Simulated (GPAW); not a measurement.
Wanted: an ASE script for a GPAW 26.7.0 run.

```
Task                : equation of state
Functional          : LDA
Potentials or basis : the program's PAW data sets (release 1.2.1) made for this functional
Cutoff              : 600 eV
Basis               : pw
k mesh              : 7 × 7 × 6
Occupations         : fermi-dirac, width 0.05 eV
Spin                : no spin polarisation
Maxiter             : 150
Eos scales          : [0.94, 0.96, 0.98, 1.0, 1.02, 1.04, 1.06]
```

Crystal: NbTe.

```
Te Nb
1.0
     3.70297    0.00000    0.00000
    -1.85149    3.20687    0.00000
     0.00000    0.00000    3.69421
Te Nb
1 1
Direct
  0.66667 0.33333 0.00000
  0.00000 0.00000 0.50000
```

The cell comes from a database or a generator and needn't be the stable form of this composition.

The input as run:

run.py

```python
from ase import Atoms
from ase.eos import EquationOfState
from ase.io import Trajectory
from ase.units import GPa
from gpaw import GPAW, PW

atoms = Atoms(['Te', 'Nb'],
              cell=[[3.7029743866, 0.0, 0.0],
                    [-1.8514871933, 3.2068698884, 0.0],
                    [0.0, 0.0, 3.694211]],
              scaled_positions=[[0.6666666667, 0.3333333333, 0.0],
                                [0.0, 0.0, 0.5]],
              pbc=True)

traj = Trajectory('eos.traj', 'w')
volumes, energies = [], []
for x in [0.94, 0.96, 0.98, 1.0, 1.02, 1.04, 1.06]:
    a = atoms.copy()
    a.set_cell(atoms.cell * x**(1 / 3), scale_atoms=True)
    calc = GPAW(mode=PW(600),
                xc='LDA',
                kpts={'size': (7, 7, 6), 'gamma': True},
                occupations={'name': 'fermi-dirac', 'width': 0.05},
                nbands=20,
                convergence={'density': 1e-05, 'energy': 1e-05},
                maxiter=150,
                txt=f'eos-{x:.2f}.txt')
    a.calc = calc
    energies.append(a.get_potential_energy(force_consistent=True))
    volumes.append(a.get_volume())
    p = -a.get_stress()[:3].mean() / GPa
    calc.write(f'eos-{x:.2f}.gpw')
    traj.write(a)
    print(f'{x:.2f} {volumes[-1]:10.4f} A^3 {energies[-1]:14.6f} eV {p:9.3f} GPa', flush=True)

v0, e0, B = EquationOfState(volumes, energies, eos='birchmurnaghan').fit()
print(f'V0 = {v0:.4f} A^3, E0 = {e0:.6f} eV, B0 = {B / GPa:.2f} GPa')
```

Potentials or basis: the program's PAW data sets (release 1.2.1) made for this functional, pw.

Run with:

```sh
$ OMP_NUM_THREADS=1 python run.py
```

It gave:

| Item | Value |
| --- | --- |
| Equilibrium volume | 20.47 Å³/atom (rough: see the caveat) |
| Bulk modulus at fixed shape and positions | 144 GPa (rough) |

Caveat: the minimum lies near or beyond the end of the volumes run; the cell was scaled at fixed shape and fractional positions, which overstates the stiffness of a crystal with free parameters, most of all of layers and chains.

Wall time 46 s on 1 thread of AMD EPYC 9R45 96-Core Processor (Zen 5), on a shared host, peak memory 0.25 GiB.
